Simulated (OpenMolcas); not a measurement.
# C8H6 (phenylacetylene): a chain of runs

Aim: a series of 9 runs (HF/ANO-R0, CASSCF(8,8)/ANO-R1, CASPT2[IPEA 0](8,8)/ANO-R1, CASPT2[IPEA 0.1](8,8)/ANO-R1, CASPT2[IPEA 0.2](8,8)/ANO-R1, CASPT2(8,8)/ANO-R1, CASPT2[IPEA 0.3](8,8)/ANO-R1, CASPT2[IPEA 0.4](8,8)/ANO-R1, and more) of C8H6 (phenylacetylene). 

The calculation is run with OpenMolcas 26.06.

**Experimental background.**

The vibrationless origin of the S₁←S₀ transition lies at 35875.7 cm⁻¹ in phenylacetylene and at 35888.6 cm⁻¹ in the isotopologue with deuterium on the acetylenic carbon, both quoted from earlier work [2]. These are 0–0 energies, not vertical excitation energies.

IR-UV ion-dip spectroscopy of a cold molecular beam seeded in argon places the out-of-plane acetylenic CH wag, ν21, at 609.4 cm⁻¹ and the out-of-plane aromatic CH wag, ν19, at 753.1 cm⁻¹ [2]. In an argon matrix at 9 K, FTIR spectra show the corresponding bands at 610 and 756 cm⁻¹ [3]. Further fundamentals from the beam are ν10 at 1021.8, ν32 at 1064.0 and the aromatic CH in-plane bend ν7 at 1481.9 cm⁻¹ [2]. The C≡C stretch, ν5, is a weak band at 2119.0 cm⁻¹, 18 cm⁻¹ wide, and the ring breathing mode ν12, at 764.8 cm⁻¹, is a weak, broad component beside the stronger ν19 band [2].

Two further beam bands of the undeuterated molecule are not fundamentals: the combination ν13+ν36 at 620.6 cm⁻¹ and the overtone 2ν21 at 1217.6 cm⁻¹ [2].

The acetylenic CH stretch appears in the argon matrix as two intense multiplets centred near 3323 and 3339 cm⁻¹, explained by Fermi resonance with a combination of one quantum of C≡C stretch and two of the out-of-plane CH bend [3]. Neither centre is therefore the unperturbed stretch, and a harmonic frequency cannot be matched to either. In C₆D₅CCD the resonance is suppressed; the CD stretch in a xenon matrix is still split, probably by different matrix sites, with its highest component at 2601.5 cm⁻¹ [3].

For the acetylenic-D isotopologue in the beam, the in-plane CD wag ν35 lies at 480.6 cm⁻¹ and the weak ν13 band at 454.3 cm⁻¹ [2]. A broad feature at 1440.8 cm⁻¹ comes mainly from the aromatic CH in-plane bend ν28, and weak combinations, ν14+ν18 and ν17+ν18, lie at 1879.3 and 1896.8 cm⁻¹ [2].

The positron binding energy is 230 ± 5 meV, from the annihilation spectrum of the gas with the phenyl CH modes defining the resonant peak [1].

Some assignments are less secure. In the deuterated species, the band at 475.7 cm⁻¹ is tentatively the out-of-plane CD wag ν22, and that at 527.2 cm⁻¹ probably the out-of-plane C≡C bend ν21 [2]. The argon-matrix bands at 689 and 647 cm⁻¹ are assigned to the acetylenic CH in-plane bend and a phenyl CH out-of-plane bend, respectively [3]; the reverse order would be usual for a monosubstituted benzene.

Spectra of benzene-discharge products show the CH deformation overtone at 1210 cm⁻¹ in several mass channels, including m/z 102, with the fundamental quoted from earlier work as around 616 cm⁻¹ [4]. As these positions are shared by several ethynyl-bearing products, the beam values of 1217.6 and 609.4 cm⁻¹ are preferable for phenylacetylene itself.

Sources

[1] "Positron annihilation and binding in aromatic and other ring molecules" (2023, arXiv:2312.02779)
[2] "The Infrared Absorption Spectrum of Phenylacetylene and its Deuterated Isotopologue in the Mid- to Far-IR" (2024, arXiv:2401.13634)
[3] "An aromatic noble-gas hydride: C6H5CCXeH" (2017, doi:10.1038/s41598-017-02869-9)
[4] "Polycyclic aromatic hydrocarbon growth in a benzene discharge explored by IR-UV action spectroscopy" (2022, doi:10.1039/d2cp01631a)

The runs below aren't set against these values.

## 1. The system as given

The species is C8H6 (14 atoms), meant as a singlet with charge 0. SMILES: `C#Cc1ccccc1`. The shape is that of a GFN2-xTB optimisation.

Bond lengths: C1–C2 1.200 Å, C2–C3 1.416 Å, C3–C4 1.395 Å, C4–C5 1.382 Å, C5–C6 1.386 Å, C6–C7 1.386 Å, C3–C8 1.395 Å, C7–C8 1.382 Å, C1–H9 1.049 Å, C4–H10 1.080 Å, C5–H11 1.081 Å, C6–H12 1.080 Å, C7–H13 1.080 Å, C8–H14 1.080 Å. Some angles: C1–C2–C3 179.3°, C2–C3–C4 120.3°, C2–C3–C8 120.1°, C4–C3–C8 119.7°, C3–C4–C5 119.9°, C4–C5–C6 120.3°, C5–C6–C7 120.0°, C6–C7–C8 120.2°, C3–C8–C7 120.0°, C2–C1–H9 179.8°.

## 2. A single-point energy at HF/ANO-R0 (sfX2C) (run 1)

Input file step1.inp:

```
* C8H6 Hartree-Fock
>>> EXPORT MOLCAS_PRINT=2

&GATEWAY
  Coord
  14
  angstrom
  C        1.318520      -0.521340       3.018470
  C        0.840230      -0.322870       1.935430
  C        0.280490      -0.104500       0.652740
  C        0.563680       1.068040      -0.047190
  C        0.018510       1.271070      -1.300350
  C       -0.809950       0.314510      -1.865010
  C       -1.095680      -0.850790      -1.171280
  C       -0.555450      -1.063930       0.082350
  H        1.736710      -0.690490       3.965340
  H        1.210310       1.809690       0.399150
  H        0.240320       2.179930      -1.841010
  H       -1.232950       0.477090      -2.845460
  H       -1.742040      -1.596000      -1.611730
  H       -0.772690      -1.970410       0.628540
  Basis=ANO-R0
  Group=NoSym

&SEWARD

&SCF
  PrOrbitals=1 1
```

The run is started by

```sh
$ export MOLCAS_MEM=1860
$ pymolcas step1.inp > step1.log
```

The log of the run:

```text
--- Start Module: gateway ---
[...]
--- Stop Module: gateway /rc=_RC_ALL_IS_WELL_ ---
--- Start Module: seward ---
[...]
      Basis functions           46
--- Stop Module: seward /rc=_RC_ALL_IS_WELL_ ---
[...]
--- Start Module: scf ---
[...]
       Convergence after  12 Iterations
[...]
::    Total SCF energy                               -305.6887779325
[...]
      Total spin, S                                     0.0000000000
[...]
      Total electronic charge=   54.000000
      Total            charge=   -0.000000
[...]
      Dipole Moment (debye):
      Origin of the operator (angstrom)=    0.0604   -0.0226    0.1406
                   X= -7.7796E-02               Y=  2.4106E-02               Z= -1.9485E-01           Total=  2.1119E-01
      Quadrupole Moment (debye*angstrom):
[...]
--- Stop Module: scf /rc=_RC_ALL_IS_WELL_ ---
[...]
```

Wall time 6.6 s (1 thread of Intel Xeon Platinum 8488C (Sapphire Rapids), shared host); peak memory 0.39 GiB.

## 3. A single-point energy at CASSCF(8,8)/ANO-R1 (sfX2C, RICD fitting) (run 2)

Input file step2.inp:

```
&gateway
 coord
 14
 angstrom
 C        1.318520      -0.521340       3.018470
 C        0.840230      -0.322870       1.935430
 C        0.280490      -0.104500       0.652740
 C        0.563680       1.068040      -0.047190
 C        0.018510       1.271070      -1.300350
 C       -0.809950       0.314510      -1.865010
 C       -1.095680      -0.850790      -1.171280
 C       -0.555450      -1.063930       0.082350
 H        1.736710      -0.690490       3.965340
 H        1.210310       1.809690       0.399150
 H        0.240320       2.179930      -1.841010
 H       -1.232950       0.477090      -2.845460
 H       -1.742040      -1.596000      -1.611730
 H       -0.772690      -1.970410       0.628540
 basis=ANO-R0
 group=NoSym

&seward

&rasscf
 fileorb=$CurrDir/step1.ScfOrb
 alter=3
 1 21 25
 1 30 34
 1 31 38
 spin=1
 nactel=8 0 0
 inactive=23
 ras2=8
 orblisting=Nothing
>>> COPY $Project.RunFile RUNFIL1
>>> COPY $Project.RasOrb INPORB

&gateway
 coord
 14
 angstrom
 C        1.318520      -0.521340       3.018470
 C        0.840230      -0.322870       1.935430
 C        0.280490      -0.104500       0.652740
 C        0.563680       1.068040      -0.047190
 C        0.018510       1.271070      -1.300350
 C       -0.809950       0.314510      -1.865010
 C       -1.095680      -0.850790      -1.171280
 C       -0.555450      -1.063930       0.082350
 H        1.736710      -0.690490       3.965340
 H        1.210310       1.809690       0.399150
 H        0.240320       2.179930      -1.841010
 H       -1.232950       0.477090      -2.845460
 H       -1.742040      -1.596000      -1.611730
 H       -0.772690      -1.970410       0.628540
 basis=ANO-R1
 group=NoSym
 ricd

&seward
>>> COPY $Project.RunFile RUNFIL2

&expbas

&rasscf
 fileorb=$Project.ExpOrb
 spin=1
 nactel=8 0 0
 inactive=23
 ras2=8
 orblisting=Nothing
 orbappear=Compact
```

The run is started by

```sh
$ export MOLCAS_MEM=1860
$ pymolcas step2.inp > step2.log
```

The log of the run:

```text
--- Start Module: gateway ---
[...]
--- Stop Module: gateway /rc=_RC_ALL_IS_WELL_ ---
[...]
      Basis functions           46
[...]
      Number of active orbitals                  8
[...]
      Spin quantum number                      0.0
[...]
      Active orbitals                            8
[...]
      Number of CSFs                          1764
[...]
      Number of root(s) required                 1
[...]
      Convergence after 17 iterations
[...]
      printout of CI-coefficients larger than  0.05 for root  1
      energy=    -305.802440
      conf/sym  11111111     Coeff  Weight
             1  22220000  -0.91302 0.83360
            18  22202000   0.15316 0.02346
            29  22udud00   0.12784 0.01634
            44  2u2du00d  -0.09902 0.00980
            51  u22du0d0   0.09439 0.00891
            60  22020200   0.15625 0.02441
[...]
      Natural orbitals and occupation numbers for root  1
      sym 1:   1.936512   1.956193   1.882520   1.872387   0.130566   0.117903   0.062393   0.041527
      ************************************************************************************************************************
      *                                                    Final results                                                     *
[...]
::    RASSCF root number  1 Total energy:   -305.80243998
[...]
      Basis functions          142
[...]
--- Start Module: expbas ---
[...]
--- Stop Module: expbas /rc=_RC_ALL_IS_WELL_ ---
--- Start Module: rasscf ---
[...]
      Convergence after 12 iterations
[...]
      Natural orbitals and occupation numbers for root  1
      sym 1:   1.944188   1.962439   1.903063   1.894533   0.110302   0.097916   0.053874   0.033685
      ************************************************************************************************************************
      *                                                    Final results                                                     *
[...]
::    RASSCF root number  1 Total energy:   -306.67082350
[...]
      Total electronic charge=   54.000000
      Total            charge=   -0.000000
[...]
      Dipole Moment (debye):
      Origin of the operator (angstrom)=    0.0604   -0.0226    0.1406
                   X= -2.4210E-01               Y=  8.6924E-02               Z= -5.7234E-01           Total=  6.2749E-01
      Quadrupole Moment (debye*angstrom):
[...]
--- Stop Module: rasscf /rc=_RC_ALL_IS_WELL_ ---
[...]
```

It took 27 s on 1 thread of Intel Xeon Platinum 8488C (Sapphire Rapids), shared host; peak memory 0.39 GiB.

Runs 3 to 8 aren't shown in full; the table further down has their settings and results.

## 4. A single-point energy at CASPT2[IPEA 0.5](8,8)/ANO-R1 (sfX2C, RICD fitting, ipea shift 0.5 Eh, pt2 variant SS) (run 9)

Input file step9.input:

```
* C8H6 CASPT2
&GATEWAY
Coord
14
angstrom
C        1.318520      -0.521340       3.018470
C        0.840230      -0.322870       1.935430
C        0.280490      -0.104500       0.652740
C        0.563680       1.068040      -0.047190
C        0.018510       1.271070      -1.300350
C       -0.809950       0.314510      -1.865010
C       -1.095680      -0.850790      -1.171280
C       -0.555450      -1.063930       0.082350
H        1.736710      -0.690490       3.965340
H        1.210310       1.809690       0.399150
H        0.240320       2.179930      -1.841010
H       -1.232950       0.477090      -2.845460
H       -1.742040      -1.596000      -1.611730
H       -0.772690      -1.970410       0.628540
Basis=ANO-R1
Group=NoSym
RICD
&SEWARD
&RASSCF
FileOrb=$CurrDir/step2.RasOrb
Spin=1
Nactel=8 0 0
Inactive=23
Ras2=8
OrbListing=Nothing
OrbAppear=Compact
&CASPT2
IPEA=0.5
Imaginary=0.2
```

The run is started by

```sh
$ export MOLCAS_MEM=1860
$ pymolcas step9.input > step9.log
```

The log of the run:

```text
--- Start Module: gateway ---
[...]
--- Stop Module: gateway /rc=_RC_ALL_IS_WELL_ ---
[...]
      Basis functions          142
[...]
--- Start Module: rasscf ---
[...]
      Number of active orbitals                  8
[...]
      Spin quantum number                      0.0
[...]
      Active orbitals                            8
[...]
      Number of CSFs                          1764
[...]
      Number of root(s) required                 1
[...]
      Convergence after  5 iterations
[...]
      printout of CI-coefficients larger than  0.05 for root  1
      energy=    -306.670824
      conf/sym  11111111     Coeff  Weight
             1  22220000   0.92698 0.85929
            18  22202000  -0.13857 0.01920
            29  22udud00  -0.10707 0.01146
            44  2u2du00d   0.09173 0.00842
            51  u22du0d0  -0.08400 0.00706
            60  22020200  -0.14153 0.02003
[...]
      Natural orbitals and occupation numbers for root  1
      sym 1:   1.944182   1.962438   1.903060   1.894533   0.110302   0.097918   0.053880   0.033687
      ************************************************************************************************************************
      *                                                    Final results                                                     *
[...]
::    RASSCF root number  1 Total energy:   -306.67082351
[...]
      Total electronic charge=   54.000000
      Total            charge=   -0.000000
[...]
      Dipole Moment (debye):
      Origin of the operator (angstrom)=    0.0604   -0.0226    0.1406
                   X= -2.4221E-01               Y=  8.6965E-02               Z= -5.7256E-01           Total=  6.2774E-01
      Quadrupole Moment (debye*angstrom):
[...]
--- Stop Module: rasscf /rc=_RC_ALL_IS_WELL_ ---
[...]
--- Start Module: caspt2 ---
[...]
      E2 (Variational):          -0.9452307174
      Total energy:            -307.6160542230
[...]
      Reference weight:           0.75059
[...]
::    CASPT2 Root  1     Total energy:   -307.61605422
[...]
--- Stop Module: caspt2 /rc=_RC_ALL_IS_WELL_ ---
[...]
```

It took 23 s on 1 thread of Intel Xeon Platinum 8488C (Sapphire Rapids), shared host; peak memory 0.18 GiB.

## 5. The series

```tsv
run	level	integral approximation	active rule	energy (Eh)	dipole moment (D) of the reference	wall time
1	HF/ANO-R0 (sfX2C)	none	–	-305.688778	0.21	6.6 s
2	CASSCF(8,8)/ANO-R1 (sfX2C, RICD fitting)	RICD	pi	-306.670823	0.63	27 s
3	CASPT2[IPEA 0](8,8)/ANO-R1 (sfX2C, RICD fitting, ipea shift 0 Eh, pt2 variant SS)	RICD	pi	-307.625038	0.63	25 s
4	CASPT2[IPEA 0.1](8,8)/ANO-R1 (sfX2C, RICD fitting, ipea shift 0.1 Eh, pt2 variant SS)	RICD	pi	-307.622366	0.63	25 s
5	CASPT2[IPEA 0.2](8,8)/ANO-R1 (sfX2C, RICD fitting, ipea shift 0.2 Eh, pt2 variant SS)	RICD	pi	-307.620616	0.63	25 s
6	CASPT2(8,8)/ANO-R1 (sfX2C, RICD fitting, ipea shift 0.25 Eh, pt2 variant SS)	RICD	pi	-307.619806	0.63	24 s
7	CASPT2[IPEA 0.3](8,8)/ANO-R1 (sfX2C, RICD fitting, ipea shift 0.3 Eh, pt2 variant SS)	RICD	pi	-307.619021	0.63	24 s
8	CASPT2[IPEA 0.4](8,8)/ANO-R1 (sfX2C, RICD fitting, ipea shift 0.4 Eh, pt2 variant SS)	RICD	pi	-307.617509	0.63	23 s
9	CASPT2[IPEA 0.5](8,8)/ANO-R1 (sfX2C, RICD fitting, ipea shift 0.5 Eh, pt2 variant SS)	RICD	pi	-307.616054	0.63	23 s
```

## 6. Summary of results

| quantity | value |
| --- | --- |
| run 9, CASPT2[IPEA 0.5](8,8)/ANO-R1: total energy | -307.61605 Eh |
| run 9, CASPT2[IPEA 0.5](8,8)/ANO-R1: dipole moment (CASSCF density) | 0.63 D |

In run 1 the basis is minimal, so the values are rough. All runs together took 3.4 min, the longest 27 s.
